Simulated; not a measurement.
# AlGeF (triplet): PBE0, B3LYP, r2SCANh over a scan of the distance Al2–Ge3, cc-pVDZ, part 2 of 3

Gaussian basis; cc-pVDZ, all electrons in the functionals.

## (11) PBE0, 6.593 Å

The input, in.yaml:

```yaml
crystal:
  periodic: [false, false, false]
  atoms:
    - {symbol: F, position_ang: [0.000000, 0.000000, -3.296467]}
    - {symbol: Al, position_ang: [0.000000, 0.000000, -1.648267]}
    - {symbol: Ge, position_ang: [0.000000, 0.000000, 4.944733]}
basis:
  gaussian: {orbitals: cc-pVDZ}
magnetization: {spin_polarized: true, initial_magnetization: 2}
hamiltonian: {xc: {name: PBE0}}
output: {orbitals: {seedname: orbitals}}
```

The run is started by

```console
$ dft run in.yaml --threads 1 --pin off --events-out ev --progress --plain --max-ram 2393MiB
```

Standard output (excerpt; [...] marks lines left out):

```text
Functional definition: PBE0
  name "PBE0"
  cite "Adamo & Barone, J. Chem. Phys. 110, 6158 (1999) doi:10.1063/1.478522"
  cite "Perdew, Burke & Ernzerhof, Phys. Rev. Lett. 77, 3865 (1996) doi:10.1103/PhysRevLett.77.3865"
  parent pbe
[...]
640 factors; integrals over basis functions are off by at most 8.8e-4 eV
[...]
mean field -65817.41601925 eV, -2418.7454260607 hartree, gradient 2.7e-6 eV, S^2 2.002923; 3 other end points of the search recorded, 0 dependent functions left out
reference -65817.41605176 eV, -2418.7454272553 hartree; 28, 26 occupied and 31, 33 virtual orbitals, 640 factors
Total energy: -65817.41605176 eV, -2418.7454272553 hartree
```

It took 14 s on 1 thread of Intel Xeon Platinum 8488C, shared host.

From the report: ⟨S²⟩ of the determinant 2.003 (pure triplet: 2.00).

From 2.413 Å: +143.2 kJ/mol.

## (12) PBE0, 8.061 Å

The input, in.yaml:

```yaml
crystal:
  periodic: [false, false, false]
  atoms:
    - {symbol: F, position_ang: [0.000000, 0.000000, -3.785800]}
    - {symbol: Al, position_ang: [0.000000, 0.000000, -2.137600]}
    - {symbol: Ge, position_ang: [0.000000, 0.000000, 5.923400]}
basis:
  gaussian: {orbitals: cc-pVDZ}
magnetization: {spin_polarized: true, initial_magnetization: 2}
hamiltonian: {xc: {name: PBE0}}
output: {forces: true, orbitals: {seedname: orbitals}}
```

Launched as before.

Standard output:

```text
Functional definition: PBE0
  name "PBE0"
  cite "Adamo & Barone, J. Chem. Phys. 110, 6158 (1999) doi:10.1063/1.478522"
  cite "Perdew, Burke & Ernzerhof, Phys. Rev. Lett. 77, 3865 (1996) doi:10.1103/PhysRevLett.77.3865"
  parent pbe
  parameter a = 0.25
  parameter kappa = 0.804
  parameter beta = 0.06672455060314922
  exchange = (1 - a)*pbe_x(kappa = kappa, mu = beta*pi^2/3) + a*exact_x
  correlation = pbe_c(beta = beta)
640 factors; integrals over basis functions are off by at most 8.8e-4 eV
mean field evaluation 1: about -65815.2211 eV, gradient 2.5e1 eV
mean field evaluation 2: about -65807.6504 eV, gradient 5.5e1 eV
mean field evaluation 4: about -65817.3983 eV, gradient 3.2e-1 eV
mean field evaluation 8: about -65817.4142 eV, gradient 5.2e-3 eV
mean field evaluation 16: about -65817.4142 eV, gradient 4.4e-5 eV
mean field -65817.41415861 eV, -2418.7453576834 hartree, gradient 1.9e-11 eV, S^2 2.002923; 1 other end points of the search recorded, 0 dependent functions left out
the calculation of the forces begins
reference -65817.41419341 eV, -2418.7453589623 hartree; 28, 26 occupied and 31, 33 virtual orbitals, 640 factors
Total energy: -65817.41419341 eV, -2418.7453589623 hartree
Atom 0 at     0.000000     0.000000    -3.785800 Å, force    -0.000000     0.000000    -1.674061 eV/Å
Atom 1 at     0.000000     0.000000    -2.137600 Å, force     0.000000    -0.000000     1.674241 eV/Å
Atom 2 at     0.000000     0.000000     5.923400 Å, force    -0.000000     0.000000    -0.000180 eV/Å
Dipole moment:     0.000000    -0.000000     0.269466 e Å
```

It took 8.5 s on 1 thread of Intel Xeon Platinum 8488C, shared host.

From the report: ⟨S²⟩ of the determinant 2.003 (pure triplet: 2.00).

From 2.413 Å: +143.4 kJ/mol.

## (13) B3LYP, 1.963 Å

The input, in.yaml:

```yaml
crystal:
  periodic: [false, false, false]
  atoms:
    - {symbol: F, position_ang: [0.000000, 0.000000, -1.753133]}
    - {symbol: Al, position_ang: [0.000000, 0.000000, -0.104933]}
    - {symbol: Ge, position_ang: [0.000000, 0.000000, 1.858067]}
basis:
  gaussian: {orbitals: cc-pVDZ}
magnetization: {spin_polarized: true, initial_magnetization: 2}
hamiltonian: {xc: {name: B3LYP}}
```

Launched as before.

Standard output (excerpt; [...] marks lines left out):

```text
Functional definition: B3LYP
  name "B3LYP"
  cite "Stephens, Devlin, Chabalowski & Frisch, J. Phys. Chem. 98, 11623 (1994) doi:10.1021/j100096a001"
  cite "Becke, Phys. Rev. A 38, 3098 (1988) doi:10.1103/PhysRevA.38.3098"
  cite "Lee, Yang & Parr, Phys. Rev. B 37, 785 (1988) doi:10.1103/PhysRevB.37.785"
  cite "Vosko, Wilk & Nusair, Can. J. Phys. 58, 1200 (1980) doi:10.1139/p80-159"
[...]
638 factors; integrals over basis functions are off by at most 9.8e-4 eV
[...]
mean field -65831.76704161 eV, -2419.2728164049 hartree, gradient 7.8e-6 eV, S^2 2.002376; 0 other end points of the search recorded, 0 dependent functions left out
reference -65831.76724181 eV, -2419.2728237620 hartree; 28, 26 occupied and 31, 33 virtual orbitals, 638 factors
Total energy: -65831.76724181 eV, -2419.2728237620 hartree
```

Wall time 3.4 s (1 thread of Intel Xeon Platinum 8488C, shared host).

From the report: ⟨S²⟩ of the determinant 2.002 (pure triplet: 2.00).

## (14) B3LYP, 2.143 Å

The input, in.yaml:

```yaml
crystal:
  periodic: [false, false, false]
  atoms:
    - {symbol: F, position_ang: [0.000000, 0.000000, -1.813133]}
    - {symbol: Al, position_ang: [0.000000, 0.000000, -0.164933]}
    - {symbol: Ge, position_ang: [0.000000, 0.000000, 1.978067]}
basis:
  gaussian: {orbitals: cc-pVDZ}
magnetization: {spin_polarized: true, initial_magnetization: 2}
hamiltonian: {xc: {name: B3LYP}}
```

The command is unchanged.

Standard output (excerpt; [...] marks lines left out):

```text
Functional definition: B3LYP
  name "B3LYP"
  cite "Stephens, Devlin, Chabalowski & Frisch, J. Phys. Chem. 98, 11623 (1994) doi:10.1021/j100096a001"
  cite "Becke, Phys. Rev. A 38, 3098 (1988) doi:10.1103/PhysRevA.38.3098"
  cite "Lee, Yang & Parr, Phys. Rev. B 37, 785 (1988) doi:10.1103/PhysRevB.37.785"
  cite "Vosko, Wilk & Nusair, Can. J. Phys. 58, 1200 (1980) doi:10.1139/p80-159"
[...]
638 factors; integrals over basis functions are off by at most 9.4e-4 eV
[...]
mean field -65832.94526697 eV, -2419.3161153880 hartree, gradient 6.5e-5 eV, S^2 2.002312; 0 other end points of the search recorded, 0 dependent functions left out
reference -65832.94546735 eV, -2419.3161227519 hartree; 28, 26 occupied and 31, 33 virtual orbitals, 638 factors
Total energy: -65832.94546735 eV, -2419.3161227519 hartree
```

Wall time 2.3 s (1 thread of Intel Xeon Platinum 8488C, shared host).

From the report: ⟨S²⟩ of the determinant 2.002 (pure triplet: 2.00).

## (15) B3LYP, 2.413 Å

The input, in.yaml:

```yaml
crystal:
  periodic: [false, false, false]
  atoms:
    - {symbol: F, position_ang: [0.000000, 0.000000, -1.903100]}
    - {symbol: Al, position_ang: [0.000000, 0.000000, -0.254900]}
    - {symbol: Ge, position_ang: [0.000000, 0.000000, 2.158000]}
basis:
  gaussian: {orbitals: cc-pVDZ}
magnetization: {spin_polarized: true, initial_magnetization: 2}
hamiltonian: {xc: {name: B3LYP}}
```

Same command.

Standard output (excerpt; [...] marks lines left out):

```text
Functional definition: B3LYP
  name "B3LYP"
  cite "Stephens, Devlin, Chabalowski & Frisch, J. Phys. Chem. 98, 11623 (1994) doi:10.1021/j100096a001"
  cite "Becke, Phys. Rev. A 38, 3098 (1988) doi:10.1103/PhysRevA.38.3098"
  cite "Lee, Yang & Parr, Phys. Rev. B 37, 785 (1988) doi:10.1103/PhysRevB.37.785"
  cite "Vosko, Wilk & Nusair, Can. J. Phys. 58, 1200 (1980) doi:10.1139/p80-159"
[...]
638 factors; integrals over basis functions are off by at most 7.2e-4 eV
[...]
mean field -65833.44576471 eV, -2419.3345083407 hartree, gradient 3.6e-5 eV, S^2 2.002263; 0 other end points of the search recorded, 0 dependent functions left out
reference -65833.44596668 eV, -2419.3345157629 hartree; 28, 26 occupied and 31, 33 virtual orbitals, 638 factors
Total energy: -65833.44596668 eV, -2419.3345157629 hartree
```

Run time: 2.1 s. Hardware: 1 thread of Intel Xeon Platinum 8488C, shared host.

From the report: ⟨S²⟩ of the determinant 2.002 (pure triplet: 2.00).

## (16) B3LYP, 2.605 Å

The input, in.yaml:

```yaml
crystal:
  periodic: [false, false, false]
  atoms:
    - {symbol: F, position_ang: [0.000000, 0.000000, -1.967133]}
    - {symbol: Al, position_ang: [0.000000, 0.000000, -0.318933]}
    - {symbol: Ge, position_ang: [0.000000, 0.000000, 2.286067]}
basis:
  gaussian: {orbitals: cc-pVDZ}
magnetization: {spin_polarized: true, initial_magnetization: 2}
hamiltonian: {xc: {name: B3LYP}}
```

Same command.

Standard output (excerpt; [...] marks lines left out):

```text
Functional definition: B3LYP
  name "B3LYP"
  cite "Stephens, Devlin, Chabalowski & Frisch, J. Phys. Chem. 98, 11623 (1994) doi:10.1021/j100096a001"
  cite "Becke, Phys. Rev. A 38, 3098 (1988) doi:10.1103/PhysRevA.38.3098"
  cite "Lee, Yang & Parr, Phys. Rev. B 37, 785 (1988) doi:10.1103/PhysRevB.37.785"
  cite "Vosko, Wilk & Nusair, Can. J. Phys. 58, 1200 (1980) doi:10.1139/p80-159"
[...]
640 factors; integrals over basis functions are off by at most 7.7e-4 eV
[...]
mean field -65833.37974213 eV, -2419.3320820558 hartree, gradient 2.3e-5 eV, S^2 2.002481; 0 other end points of the search recorded, 0 dependent functions left out
reference -65833.37994615 eV, -2419.3320895533 hartree; 28, 26 occupied and 31, 33 virtual orbitals, 640 factors
Total energy: -65833.37994615 eV, -2419.3320895533 hartree
```

It took 2.4 s on 1 thread of Intel Xeon Platinum 8488C, shared host.

From the report: ⟨S²⟩ of the determinant 2.002 (pure triplet: 2.00).

From 2.413 Å: +6.4 kJ/mol.

## (17) B3LYP, 2.945 Å

The input, in.yaml:

```yaml
crystal:
  periodic: [false, false, false]
  atoms:
    - {symbol: F, position_ang: [0.000000, 0.000000, -2.080467]}
    - {symbol: Al, position_ang: [0.000000, 0.000000, -0.432267]}
    - {symbol: Ge, position_ang: [0.000000, 0.000000, 2.512733]}
basis:
  gaussian: {orbitals: cc-pVDZ}
magnetization: {spin_polarized: true, initial_magnetization: 2}
hamiltonian: {xc: {name: B3LYP}}
```

The command is unchanged.

Standard output (excerpt; [...] marks lines left out):

```text
Functional definition: B3LYP
  name "B3LYP"
  cite "Stephens, Devlin, Chabalowski & Frisch, J. Phys. Chem. 98, 11623 (1994) doi:10.1021/j100096a001"
  cite "Becke, Phys. Rev. A 38, 3098 (1988) doi:10.1103/PhysRevA.38.3098"
  cite "Lee, Yang & Parr, Phys. Rev. B 37, 785 (1988) doi:10.1103/PhysRevB.37.785"
  cite "Vosko, Wilk & Nusair, Can. J. Phys. 58, 1200 (1980) doi:10.1139/p80-159"
[...]
640 factors; integrals over basis functions are off by at most 8.3e-4 eV
[...]
mean field -65833.02371763 eV, -2419.3189983968 hartree, gradient 2.2e-5 eV, S^2 2.003361; 1 other end points of the search recorded, 0 dependent functions left out
reference -65833.02392773 eV, -2419.3190061178 hartree; 28, 26 occupied and 31, 33 virtual orbitals, 640 factors
Total energy: -65833.02392773 eV, -2419.3190061178 hartree
```

Run time: 2.4 s. Hardware: 1 thread of Intel Xeon Platinum 8488C, shared host.

From the report: ⟨S²⟩ of the determinant 2.003 (pure triplet: 2.00).

From 2.413 Å: +40.7 kJ/mol.

## (18) B3LYP, 3.318 Å

The input, in.yaml:

```yaml
crystal:
  periodic: [false, false, false]
  atoms:
    - {symbol: F, position_ang: [0.000000, 0.000000, -2.204800]}
    - {symbol: Al, position_ang: [0.000000, 0.000000, -0.556600]}
    - {symbol: Ge, position_ang: [0.000000, 0.000000, 2.761400]}
basis:
  gaussian: {orbitals: cc-pVDZ}
magnetization: {spin_polarized: true, initial_magnetization: 2}
hamiltonian: {xc: {name: B3LYP}}
```

Launched as before.

Standard output (excerpt; [...] marks lines left out):

```text
Functional definition: B3LYP
  name "B3LYP"
  cite "Stephens, Devlin, Chabalowski & Frisch, J. Phys. Chem. 98, 11623 (1994) doi:10.1021/j100096a001"
  cite "Becke, Phys. Rev. A 38, 3098 (1988) doi:10.1103/PhysRevA.38.3098"
  cite "Lee, Yang & Parr, Phys. Rev. B 37, 785 (1988) doi:10.1103/PhysRevB.37.785"
  cite "Vosko, Wilk & Nusair, Can. J. Phys. 58, 1200 (1980) doi:10.1139/p80-159"
[...]
640 factors; integrals over basis functions are off by at most 8.6e-4 eV
[...]
mean field -65832.66314702 eV, -2419.3057476714 hartree, gradient 2.1e-5 eV, S^2 2.003576; 1 other end points of the search recorded, 0 dependent functions left out
reference -65832.66336339 eV, -2419.3057556227 hartree; 28, 26 occupied and 31, 33 virtual orbitals, 640 factors
Total energy: -65832.66336339 eV, -2419.3057556227 hartree
```

Wall time 2.9 s (1 thread of Intel Xeon Platinum 8488C, shared host).

From the report: ⟨S²⟩ of the determinant 2.004 (pure triplet: 2.00).

From 2.413 Å: +75.5 kJ/mol.

## (19) B3LYP, 3.904 Å

The input, in.yaml:

```yaml
crystal:
  periodic: [false, false, false]
  atoms:
    - {symbol: F, position_ang: [0.000000, 0.000000, -2.400133]}
    - {symbol: Al, position_ang: [0.000000, 0.000000, -0.751933]}
    - {symbol: Ge, position_ang: [0.000000, 0.000000, 3.152067]}
basis:
  gaussian: {orbitals: cc-pVDZ}
magnetization: {spin_polarized: true, initial_magnetization: 2}
hamiltonian: {xc: {name: B3LYP}}
```

The command is unchanged.

Standard output (excerpt; [...] marks lines left out):

```text
Functional definition: B3LYP
  name "B3LYP"
  cite "Stephens, Devlin, Chabalowski & Frisch, J. Phys. Chem. 98, 11623 (1994) doi:10.1021/j100096a001"
  cite "Becke, Phys. Rev. A 38, 3098 (1988) doi:10.1103/PhysRevA.38.3098"
  cite "Lee, Yang & Parr, Phys. Rev. B 37, 785 (1988) doi:10.1103/PhysRevB.37.785"
  cite "Vosko, Wilk & Nusair, Can. J. Phys. 58, 1200 (1980) doi:10.1139/p80-159"
[...]
640 factors; integrals over basis functions are off by at most 8.8e-4 eV
[...]
mean field -65832.35695782 eV, -2419.2944954256 hartree, gradient 5.7e-6 eV, S^2 2.002669; 4 other end points of the search recorded, 0 dependent functions left out
reference -65832.35717693 eV, -2419.2945034779 hartree; 28, 26 occupied and 31, 33 virtual orbitals, 640 factors
Total energy: -65832.35717693 eV, -2419.2945034779 hartree
```

Run time: 8.5 s. Hardware: 1 thread of Intel Xeon Platinum 8488C, shared host.

From the report: ⟨S²⟩ of the determinant 2.003 (pure triplet: 2.00).

From 2.413 Å: +105.1 kJ/mol.

## (20) B3LYP, 4.367 Å

The input, in.yaml:

```yaml
crystal:
  periodic: [false, false, false]
  atoms:
    - {symbol: F, position_ang: [0.000000, 0.000000, -2.554467]}
    - {symbol: Al, position_ang: [0.000000, 0.000000, -0.906267]}
    - {symbol: Ge, position_ang: [0.000000, 0.000000, 3.460733]}
basis:
  gaussian: {orbitals: cc-pVDZ}
magnetization: {spin_polarized: true, initial_magnetization: 2}
hamiltonian: {xc: {name: B3LYP}}
```

The command is unchanged.

Standard output (excerpt; [...] marks lines left out):

```text
Functional definition: B3LYP
  name "B3LYP"
  cite "Stephens, Devlin, Chabalowski & Frisch, J. Phys. Chem. 98, 11623 (1994) doi:10.1021/j100096a001"
  cite "Becke, Phys. Rev. A 38, 3098 (1988) doi:10.1103/PhysRevA.38.3098"
  cite "Lee, Yang & Parr, Phys. Rev. B 37, 785 (1988) doi:10.1103/PhysRevB.37.785"
  cite "Vosko, Wilk & Nusair, Can. J. Phys. 58, 1200 (1980) doi:10.1139/p80-159"
[...]
640 factors; integrals over basis functions are off by at most 8.8e-4 eV
[...]
mean field -65832.25746058 eV, -2419.2908389695 hartree, gradient 5.0e-7 eV, S^2 2.002226; 4 other end points of the search recorded, 0 dependent functions left out
reference -65832.25768504 eV, -2419.2908472181 hartree; 28, 26 occupied and 31, 33 virtual orbitals, 640 factors
Total energy: -65832.25768504 eV, -2419.2908472181 hartree
```

It took 7 s on 1 thread of Intel Xeon Platinum 8488C, shared host.

From the report: ⟨S²⟩ of the determinant 2.002 (pure triplet: 2.00).

From 2.413 Å: +114.7 kJ/mol.

## (21) B3LYP, 5.341 Å

The input, in.yaml:

```yaml
crystal:
  periodic: [false, false, false]
  atoms:
    - {symbol: F, position_ang: [0.000000, 0.000000, -2.879133]}
    - {symbol: Al, position_ang: [0.000000, 0.000000, -1.230933]}
    - {symbol: Ge, position_ang: [0.000000, 0.000000, 4.110067]}
basis:
  gaussian: {orbitals: cc-pVDZ}
magnetization: {spin_polarized: true, initial_magnetization: 2}
hamiltonian: {xc: {name: B3LYP}}
```

Same command.

Standard output (excerpt; [...] marks lines left out):

```text
Functional definition: B3LYP
  name "B3LYP"
  cite "Stephens, Devlin, Chabalowski & Frisch, J. Phys. Chem. 98, 11623 (1994) doi:10.1021/j100096a001"
  cite "Becke, Phys. Rev. A 38, 3098 (1988) doi:10.1103/PhysRevA.38.3098"
  cite "Lee, Yang & Parr, Phys. Rev. B 37, 785 (1988) doi:10.1103/PhysRevB.37.785"
  cite "Vosko, Wilk & Nusair, Can. J. Phys. 58, 1200 (1980) doi:10.1139/p80-159"
[...]
640 factors; integrals over basis functions are off by at most 8.8e-4 eV
[...]
mean field -65832.19555868 eV, -2419.2885641168 hartree, gradient 4.8e-6 eV, S^2 2.001963; 4 other end points of the search recorded, 0 dependent functions left out
reference -65832.19579716 eV, -2419.2885728805 hartree; 28, 26 occupied and 31, 33 virtual orbitals, 640 factors
Total energy: -65832.19579716 eV, -2419.2885728805 hartree
```

Wall time 11 s (1 thread of Intel Xeon Platinum 8488C, shared host).

From the report: ⟨S²⟩ of the determinant 2.002 (pure triplet: 2.00).

From 2.413 Å: +120.6 kJ/mol.

## (22) B3LYP, 6.593 Å

The input, in.yaml:

```yaml
crystal:
  periodic: [false, false, false]
  atoms:
    - {symbol: F, position_ang: [0.000000, 0.000000, -3.296467]}
    - {symbol: Al, position_ang: [0.000000, 0.000000, -1.648267]}
    - {symbol: Ge, position_ang: [0.000000, 0.000000, 4.944733]}
basis:
  gaussian: {orbitals: cc-pVDZ}
magnetization: {spin_polarized: true, initial_magnetization: 2}
hamiltonian: {xc: {name: B3LYP}}
```

Launched as before.

Standard output (excerpt; [...] marks lines left out):

```text
Functional definition: B3LYP
  name "B3LYP"
  cite "Stephens, Devlin, Chabalowski & Frisch, J. Phys. Chem. 98, 11623 (1994) doi:10.1021/j100096a001"
  cite "Becke, Phys. Rev. A 38, 3098 (1988) doi:10.1103/PhysRevA.38.3098"
  cite "Lee, Yang & Parr, Phys. Rev. B 37, 785 (1988) doi:10.1103/PhysRevB.37.785"
  cite "Vosko, Wilk & Nusair, Can. J. Phys. 58, 1200 (1980) doi:10.1139/p80-159"
[...]
640 factors; integrals over basis functions are off by at most 8.8e-4 eV
[...]
mean field -65832.18766222 eV, -2419.2882739272 hartree, gradient 7.4e-6 eV, S^2 2.001923; 4 other end points of the search recorded, 0 dependent functions left out
reference -65832.18791694 eV, -2419.2882832879 hartree; 28, 26 occupied and 31, 33 virtual orbitals, 640 factors
Total energy: -65832.18791694 eV, -2419.2882832879 hartree
```

Run time: 16 s. Hardware: 1 thread of Intel Xeon Platinum 8488C, shared host.

From the report: ⟨S²⟩ of the determinant 2.002 (pure triplet: 2.00).

From 2.413 Å: +121.4 kJ/mol.

## (23) B3LYP, 8.061 Å

The input, in.yaml:

```yaml
crystal:
  periodic: [false, false, false]
  atoms:
    - {symbol: F, position_ang: [0.000000, 0.000000, -3.785800]}
    - {symbol: Al, position_ang: [0.000000, 0.000000, -2.137600]}
    - {symbol: Ge, position_ang: [0.000000, 0.000000, 5.923400]}
basis:
  gaussian: {orbitals: cc-pVDZ}
magnetization: {spin_polarized: true, initial_magnetization: 2}
hamiltonian: {xc: {name: B3LYP}}
```

Launched as before.

Standard output (excerpt; [...] marks lines left out):

```text
Functional definition: B3LYP
  name "B3LYP"
  cite "Stephens, Devlin, Chabalowski & Frisch, J. Phys. Chem. 98, 11623 (1994) doi:10.1021/j100096a001"
  cite "Becke, Phys. Rev. A 38, 3098 (1988) doi:10.1103/PhysRevA.38.3098"
  cite "Lee, Yang & Parr, Phys. Rev. B 37, 785 (1988) doi:10.1103/PhysRevB.37.785"
  cite "Vosko, Wilk & Nusair, Can. J. Phys. 58, 1200 (1980) doi:10.1139/p80-159"
[...]
640 factors; integrals over basis functions are off by at most 8.8e-4 eV
[...]
mean field -65832.18753555 eV, -2419.2882692722 hartree, gradient 3.4e-7 eV, S^2 2.001921; 4 other end points of the search recorded, 0 dependent functions left out
reference -65832.18781133 eV, -2419.2882794067 hartree; 28, 26 occupied and 31, 33 virtual orbitals, 640 factors
Total energy: -65832.18781133 eV, -2419.2882794067 hartree
```

Wall time 11 s (1 thread of Intel Xeon Platinum 8488C, shared host).

From the report: ⟨S²⟩ of the determinant 2.002 (pure triplet: 2.00).

From 2.413 Å: +121.4 kJ/mol.

## (24) r2SCANh, 1.963 Å

The input, in.yaml:

```yaml
crystal:
  periodic: [false, false, false]
  atoms:
    - {symbol: F, position_ang: [0.000000, 0.000000, -1.753133]}
    - {symbol: Al, position_ang: [0.000000, 0.000000, -0.104933]}
    - {symbol: Ge, position_ang: [0.000000, 0.000000, 1.858067]}
basis:
  gaussian: {orbitals: cc-pVDZ}
magnetization: {spin_polarized: true, initial_magnetization: 2}
hamiltonian: {xc: {name: r2SCANh}}
```

The command is unchanged.

Standard output (excerpt; [...] marks lines left out):

```text
Functional definition: r2SCANh
  name "r2SCANh"
  cite "Bursch, Neugebauer, Ehlert & Grimme, J. Chem. Phys. 156, 134105 (2022) doi:10.1063/5.0086040"
  cite "Furness, Kaplan, Ning, Perdew & Sun, J. Phys. Chem. Lett. 11, 8208 (2020) doi:10.1021/acs.jpclett.0c02405"
  cite "Furness, Kaplan, Ning, Perdew & Sun, J. Phys. Chem. Lett. 11, 9248 (2020) doi:10.1021/acs.jpclett.0c03077"
  parent r2scan
[...]
638 factors; integrals over basis functions are off by at most 9.8e-4 eV
[...]
mean field -65827.53394068 eV, -2419.1172528148 hartree, gradient 2.4e-5 eV, S^2 2.009821; 1 other end points of the search recorded, 0 dependent functions left out
reference -65827.53395339 eV, -2419.1172532820 hartree; 28, 26 occupied and 31, 33 virtual orbitals, 638 factors
Total energy: -65827.53395339 eV, -2419.1172532820 hartree
```

Run time: 4.2 s. Hardware: 1 thread of Intel Xeon Platinum 8488C, shared host.

From the report: ⟨S²⟩ of the determinant 2.010 (pure triplet: 2.00).

## (25) r2SCANh, 2.143 Å

The input, in.yaml:

```yaml
crystal:
  periodic: [false, false, false]
  atoms:
    - {symbol: F, position_ang: [0.000000, 0.000000, -1.813133]}
    - {symbol: Al, position_ang: [0.000000, 0.000000, -0.164933]}
    - {symbol: Ge, position_ang: [0.000000, 0.000000, 1.978067]}
basis:
  gaussian: {orbitals: cc-pVDZ}
magnetization: {spin_polarized: true, initial_magnetization: 2}
hamiltonian: {xc: {name: r2SCANh}}
```

Launched as before.

Standard output (excerpt; [...] marks lines left out):

```text
Functional definition: r2SCANh
  name "r2SCANh"
  cite "Bursch, Neugebauer, Ehlert & Grimme, J. Chem. Phys. 156, 134105 (2022) doi:10.1063/5.0086040"
  cite "Furness, Kaplan, Ning, Perdew & Sun, J. Phys. Chem. Lett. 11, 8208 (2020) doi:10.1021/acs.jpclett.0c02405"
  cite "Furness, Kaplan, Ning, Perdew & Sun, J. Phys. Chem. Lett. 11, 9248 (2020) doi:10.1021/acs.jpclett.0c03077"
  parent r2scan
[...]
638 factors; integrals over basis functions are off by at most 9.4e-4 eV
[...]
mean field -65828.68711367 eV, -2419.1596311405 hartree, gradient 3.3e-5 eV, S^2 2.009165; 0 other end points of the search recorded, 0 dependent functions left out
reference -65828.68712641 eV, -2419.1596316089 hartree; 28, 26 occupied and 31, 33 virtual orbitals, 638 factors
Total energy: -65828.68712641 eV, -2419.1596316089 hartree
```

Wall time 4.5 s (1 thread of Intel Xeon Platinum 8488C, shared host).

From the report: ⟨S²⟩ of the determinant 2.009 (pure triplet: 2.00).

(Continued in part 3 of 3.)
